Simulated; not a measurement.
# Si: energies, forces and stress near the listed structure, part 2 of 2

Aim: see how energy, forces, stress and gap of Si answer to further strains and shifts, swapped elements, distortions that keep the symmetry, other functionals. Nothing is relaxed unless a step says so.

DFT PBEsol, scalar-relativistic, plane waves, PAW.

### 7 Substitution of an element, cell strained: Si → Pb, first probe

What differs from the listed cell: Pb takes all sites of Si, and lengths are scaled by 1.189 as a first guess of the size; strain xx, yy, zz, yz, xz, xy = +4.5, +4.5, +4.5, +0.0, +0.0, +0.0 %.

input.yaml reads:

```yaml
crystal:
  lattice:
    - [-2.9458673681, 2.9458673681, 1.6512968159]
    - [2.9458673681, -2.9458673681, 1.6512968159]
    - [2.9458673681, 2.9458673681, -1.6512968159]
  atoms:
    - { symbol: Pb, position: [0.25, 0.75, 0.5] }
    - { symbol: Pb, position: [0.5, 0.5, 0.0] }
basis:
  ecutwfc: 420
kpoints:
  mp_grid: { grid: [6, 6, 6] }
hamiltonian:
  xc: pbesol
scf:
  occupations: { method: gaussian, width: 0.1 }
output:
  forces: true
  stress: true
  eigenvalues: true
```

On the command line:

```
dft run input.yaml --threads 1 --pin off --max-ram 1331MiB --backend cpu --events-out ev --progress --plain --runs-dir out
```

Log, shortened:

```text
Warning: RAYON_NUM_THREADS=1 ignored (pool sized by the plan → 1); use --threads N
[...]
Pseudopotentials: kind: paw
Pseudopotential: Pb, paw, valence charge 14, recommended cutoff 420 eV (normal), Pb.paw
Functional definition: PBEsol
[...]
Crystal: 2 atoms, lattice volume = 57.321 Å³
Basis set: ecut = 420 eV, 1141 PW (Γ), exchange–correlation on 60×60×60 points (8 copies of the dense FFT grid, shifted against one another)
Bands: 18, of which v1, the nominal top of the filled ones, is band 14 counted from 1 (13 counted from 0)
Symmetry: 16 space group operations
Space group: I41/amd (ITA 141), of the structure as read, at distance tolerance 3.9e-5 Å
k-points: 30 of 216
[...]
SCF iter   1: F=—  HF=-23509.515387 eV  |F-HF|=—  |Δ(HF+E_count)|=         —  Δρ=1.84e-3  dr2=1.58e-3  ethr=1.77e-3  ⟨swp⟩=6.0  Hψ=2706  notcnv=0
[...]
SCF iter   6: F=-23509.512409 eV  HF=-23509.512409 eV  |F-HF|=4.46e-8  |Δ(HF+E_count)|=   4.22e-7  Δρ=1.15e-5  dr2=4.91e-8  ethr=3.57e-10  ⟨swp⟩=5.2  Hψ=2785  notcnv=0
[...]
SCF converged after 6 iterations
Free energy (F): -23509.512409 eV
[...]
E sigma→0 (E₀):  -23509.508137 eV
Entropy (-TS):   -0.008543 eV (-4.271 meV/atom)
Fermi energy:    11.485726 eV
[...]
--- Forces (eV/Å), atoms counted from 1 ---
  atom   1  Pb    -0.00000000     0.00000000    -0.00000000
  atom   2  Pb     0.00000000    -0.00000000     0.00000000
[...]
--- Stress (GPa, compression-positive) ---
        6.059085       0.000000       0.000000
        0.000000       6.059085      -0.000000
        0.000000      -0.000000       2.131144
  P = ⅓ Tr σ = 4.7498 GPa (47.498 kbar)
--- Band table (eV; the first three rows and the last of 30) ---
  k-point 0: bands = ["-5.9228", "-5.7040", "-5.6760", "-5.5983", "-5.3304", "-5.3304", "-5.3054", "-5.3054", "-5.1126", "-4.9044", "-0.7472", "6.1762", "9.7059", "9.7059", "15.2706", "17.9553", "17.9553", "18.1535"]
[...]
```

It took 4.1 s on 1 thread of an x86-64 CPU, shared host; peak memory 0.34 GiB.

### 8 One element swapped, cell strained: Si → Pb

Changes to input.yaml since step 7:

```diff
@@ -11,3 +11,3 @@
 kpoints:
-  mp_grid: { grid: [6, 6, 6] }
+  mp_grid: { grid: [14, 14, 14] }
 hamiltonian:
```

On the command line:

```
dft run input.yaml --threads 1 --pin off --max-ram 1331MiB --backend cpu --events-out ev --progress --plain --runs-dir out
```

Log, shortened:

```text
Warning: RAYON_NUM_THREADS=1 ignored (pool sized by the plan → 1); use --threads N
[...]
[... 3 set-up lines as earlier in the session ...]
[...]
Crystal: 2 atoms, lattice volume = 57.321 Å³
Basis set: ecut = 420 eV, 1141 PW (Γ), exchange–correlation on 60×60×60 points (8 copies of the dense FFT grid, shifted against one another)
Bands: 18, of which v1, the nominal top of the filled ones, is band 14 counted from 1 (13 counted from 0)
[... 2 set-up lines as earlier in the session ...]
k-points: 244 of 2744
[...]
SCF iter   1: F=—  HF=-23509.532879 eV  |F-HF|=—  |Δ(HF+E_count)|=         —  Δρ=1.82e-3  dr2=1.64e-3  ethr=1.77e-3  ⟨swp⟩=6.0  Hψ=22131  notcnv=0
[...]
SCF iter   6: F=-23509.529907 eV  HF=-23509.529907 eV  |F-HF|=1.66e-8  |Δ(HF+E_count)|=   3.45e-7  Δρ=7.29e-6  dr2=1.95e-8  ethr=3.57e-10  ⟨swp⟩=5.3  Hψ=23128  notcnv=0
[...]
SCF converged after 6 iterations
Free energy (F): -23509.529907 eV
[...]
E sigma→0 (E₀):  -23509.527424 eV
Entropy (-TS):   -0.004965 eV (-2.483 meV/atom)
Fermi energy:    11.427159 eV
[...]
--- Forces (eV/Å), atoms counted from 1 ---
  atom   1  Pb     0.00000000     0.00000000     0.00000000
  atom   2  Pb     0.00000000    -0.00000000    -0.00000000
[...]
--- Stress (GPa, compression-positive) ---
        5.787771       0.000000       0.000000
        0.000000       5.787771      -0.000000
        0.000000      -0.000000       2.732416
  P = ⅓ Tr σ = 4.7693 GPa (47.693 kbar)
--- Band table (eV; the first three rows and the last of 244) ---
  k-point 0: bands = ["-5.9311", "-5.7118", "-5.6759", "-5.5974", "-5.3322", "-5.3322", "-5.3070", "-5.3070", "-5.1204", "-4.9127", "-0.7493", "6.1744", "9.7023", "9.7023", "15.2664", "17.9519", "17.9519", "18.1541"]
[...]
```

Wall time 27 s (1 thread of an x86-64 CPU, shared host); peak memory 0.49 GiB.

### 9 Substitution of an element, cell strained: Si → C, first probe

The change: C takes all sites of Si, and lengths are scaled by 0.811 as a first guess of the size; strain xx, yy, zz, yz, xz, xy = -2.8, -2.8, -2.8, +0.0, +0.0, +0.0 %.

input.yaml reads:

```yaml
crystal:
  lattice:
    - [-1.868532421, 1.868532421, 1.0474000529]
    - [1.868532421, -1.868532421, 1.0474000529]
    - [1.868532421, 1.868532421, -1.0474000529]
  atoms:
    - { symbol: C, position: [0.25, 0.75, 0.5] }
    - { symbol: C, position: [0.5, 0.5, 0.0] }
basis:
  ecutwfc: 420
kpoints:
  mp_grid: { grid: [10, 10, 10] }
hamiltonian:
  xc: pbesol
scf:
  occupations: { method: gaussian, width: 0.1 }
output:
  forces: true
  stress: true
  eigenvalues: true
```

On the command line:

```
dft run input.yaml --threads 1 --pin off --max-ram 1331MiB --backend cpu --events-out ev --progress --plain --runs-dir out
```

Log, shortened:

```text
Warning: RAYON_NUM_THREADS=1 ignored (pool sized by the plan → 1); use --threads N
[...]
[... 1 set-up line as earlier in the session ...]
Pseudopotential: C, paw, valence charge 4, recommended cutoff 420 eV (normal), C.paw
[... 1 set-up line as earlier in the session ...]
[...]
Crystal: 2 atoms, lattice volume = 14.628 Å³
Basis set: ecut = 420 eV, 287 PW (Γ), exchange–correlation on 40×40×40 points (8 copies of the dense FFT grid, shifted against one another)
Bands: 8, of which v1, the nominal top of the filled ones, is band 4 counted from 1 (3 counted from 0)
[... 1 set-up line as earlier in the session ...]
Space group: I41/amd (ITA 141), of the structure as read, at distance tolerance 2.4e-5 Å
k-points: 102 of 1000
[...]
SCF iter   1: F=—  HF=-486.922512 eV  |F-HF|=—  |Δ(HF+E_count)|=         —  Δρ=8.67e-3  dr2=6.42e-3  ethr=1.77e-3  ⟨swp⟩=4.5  Hψ=5283  notcnv=0
[...]
SCF iter   6: F=-486.920011 eV  HF=-486.920011 eV  |F-HF|=5.68e-14  |Δ(HF+E_count)|=  4.46e-10  Δρ=1.42e-7  dr2=8.55e-13  ethr=1.07e-11  ⟨swp⟩=1.5  Hψ=2626  notcnv=0
[...]
SCF converged after 6 iterations
Free energy (F): -486.920011 eV
[...]
E sigma→0 (E₀):  -486.918175 eV
Entropy (-TS):   -0.003673 eV (-1.836 meV/atom)
Fermi energy:    9.956948 eV
[...]
--- Forces (eV/Å), atoms counted from 1 ---
  atom   1  C     -0.00000000    -0.00000000     0.00000000
  atom   2  C     -0.00000000    -0.00000000    -0.00000000
[...]
--- Stress (GPa, compression-positive) ---
      -73.707863       0.000000       0.000000
        0.000000     -73.707863      -0.000000
        0.000000      -0.000000     -27.955749
  P = ⅓ Tr σ = -58.4572 GPa (-584.572 kbar)
--- Band table (eV; the first three rows and the last of 102) ---
  k-point 0: bands = ["-8.5645", "6.1575", "6.1575", "7.7336", "17.1417", "17.2034", "17.7907", "17.7907"]
[...]
```

Run time: 2.6 s. Hardware: 1 thread of an x86-64 CPU, shared host; peak memory 0.28 GiB.

### 10 Substitution of an element, cell strained: Si → C

Changes to input.yaml since step 9:

```diff
@@ -11,3 +11,3 @@
 kpoints:
-  mp_grid: { grid: [10, 10, 10] }
+  mp_grid: { grid: [22, 22, 22] }
 hamiltonian:
```

On the command line:

```
dft run input.yaml --threads 1 --pin off --max-ram 1331MiB --backend cpu --events-out ev --progress --plain --runs-dir out
```

Log, shortened:

```text
Warning: RAYON_NUM_THREADS=1 ignored (pool sized by the plan → 1); use --threads N
[...]
[... 3 set-up lines as earlier in the session ...]
[...]
Crystal: 2 atoms, lattice volume = 14.628 Å³
Basis set: ecut = 420 eV, 287 PW (Γ), exchange–correlation on 40×40×40 points (8 copies of the dense FFT grid, shifted against one another)
Bands: 8, of which v1, the nominal top of the filled ones, is band 4 counted from 1 (3 counted from 0)
[... 2 set-up lines as earlier in the session ...]
k-points: 834 of 10648
[...]
SCF iter   1: F=—  HF=-486.927200 eV  |F-HF|=—  |Δ(HF+E_count)|=         —  Δρ=7.74e-3  dr2=5.59e-3  ethr=1.77e-3  ⟨swp⟩=4.5  Hψ=43128  notcnv=0
[...]
SCF iter   6: F=-486.924937 eV  HF=-486.924937 eV  |F-HF|=5.68e-13  |Δ(HF+E_count)|=   1.31e-9  Δρ=1.49e-7  dr2=9.37e-13  ethr=3.97e-11  ⟨swp⟩=1.5  Hψ=21589  notcnv=0
[...]
SCF converged after 6 iterations
Free energy (F): -486.924937 eV
[...]
E sigma→0 (E₀):  -486.923657 eV
Entropy (-TS):   -0.002559 eV (-1.280 meV/atom)
Fermi energy:    9.905693 eV
[...]
--- Forces (eV/Å), atoms counted from 1 ---
  atom   1  C      0.00000000     0.00000000     0.00000000
  atom   2  C     -0.00000000    -0.00000000    -0.00000000
[...]
--- Stress (GPa, compression-positive) ---
      -71.261613       0.000000       0.000000
        0.000000     -71.261613      -0.000000
        0.000000       0.000000     -32.680812
  P = ⅓ Tr σ = -58.4013 GPa (-584.013 kbar)
--- Band table (eV; the first three rows and the last of 834) ---
  k-point 0: bands = ["-8.5638", "6.1614", "6.1614", "7.7297", "17.1384", "17.1998", "17.7946", "17.7946"]
[...]
```

Wall time 14 s (1 thread of an x86-64 CPU, shared host); peak memory 0.4 GiB.

### 11 Results

The summary covers parts 1 to 2.

| step | case | energy (meV/atom) | pressure (GPa) | largest force (eV/Å) | gap on the mesh (eV) |
| --- | --- | --- | --- | --- | --- |
| 2 | a change within the space group | +0.0 | -4.4 | 0.00 | 0.00 |
| 3 | a change within the space group | +2.4* | -4.9 | 0.00 | 0.00 |
| 4 | functional and cell changed: LDA | n/a | 7.9 | 0.00 | 0.00 |
| 5 | a change within a subgroup | -9.4 | -1.9 | 0.10 | 0.00 |
| 6 | a distortion that keeps the symmetry | +15.4* | 8.8 | 0.00 | 0.00 |
| 8 | one element swapped, cell strained: Si → Pb | n/a | 4.8 | 0.00 | 0.00 |
| 10 | substitution of an element, cell strained: Si → C | n/a | -58.4 | 0.00 | 0.00 |

Energies are counted from step 2, with the smearing taken to zero; a star marks another k mesh, which can shift energies by itself, so starred rows don't rank against the others. Other atoms or functionals have another zero of energy (n/a). A gap of 0.00 means none on the mesh at this level.

In words: Among the distorted cells of the listed formula and level the largest force, 0.10 eV/Å, comes in step 5, shared by 2 atoms. The pressure is 8.8 GPa in the smallest cell and -4.9 GPa in the largest; between them shape and moved atoms count too. The distorted cells of the listed formula and level show no gap on the mesh. Spin-orbit coupling is left out for Pb.
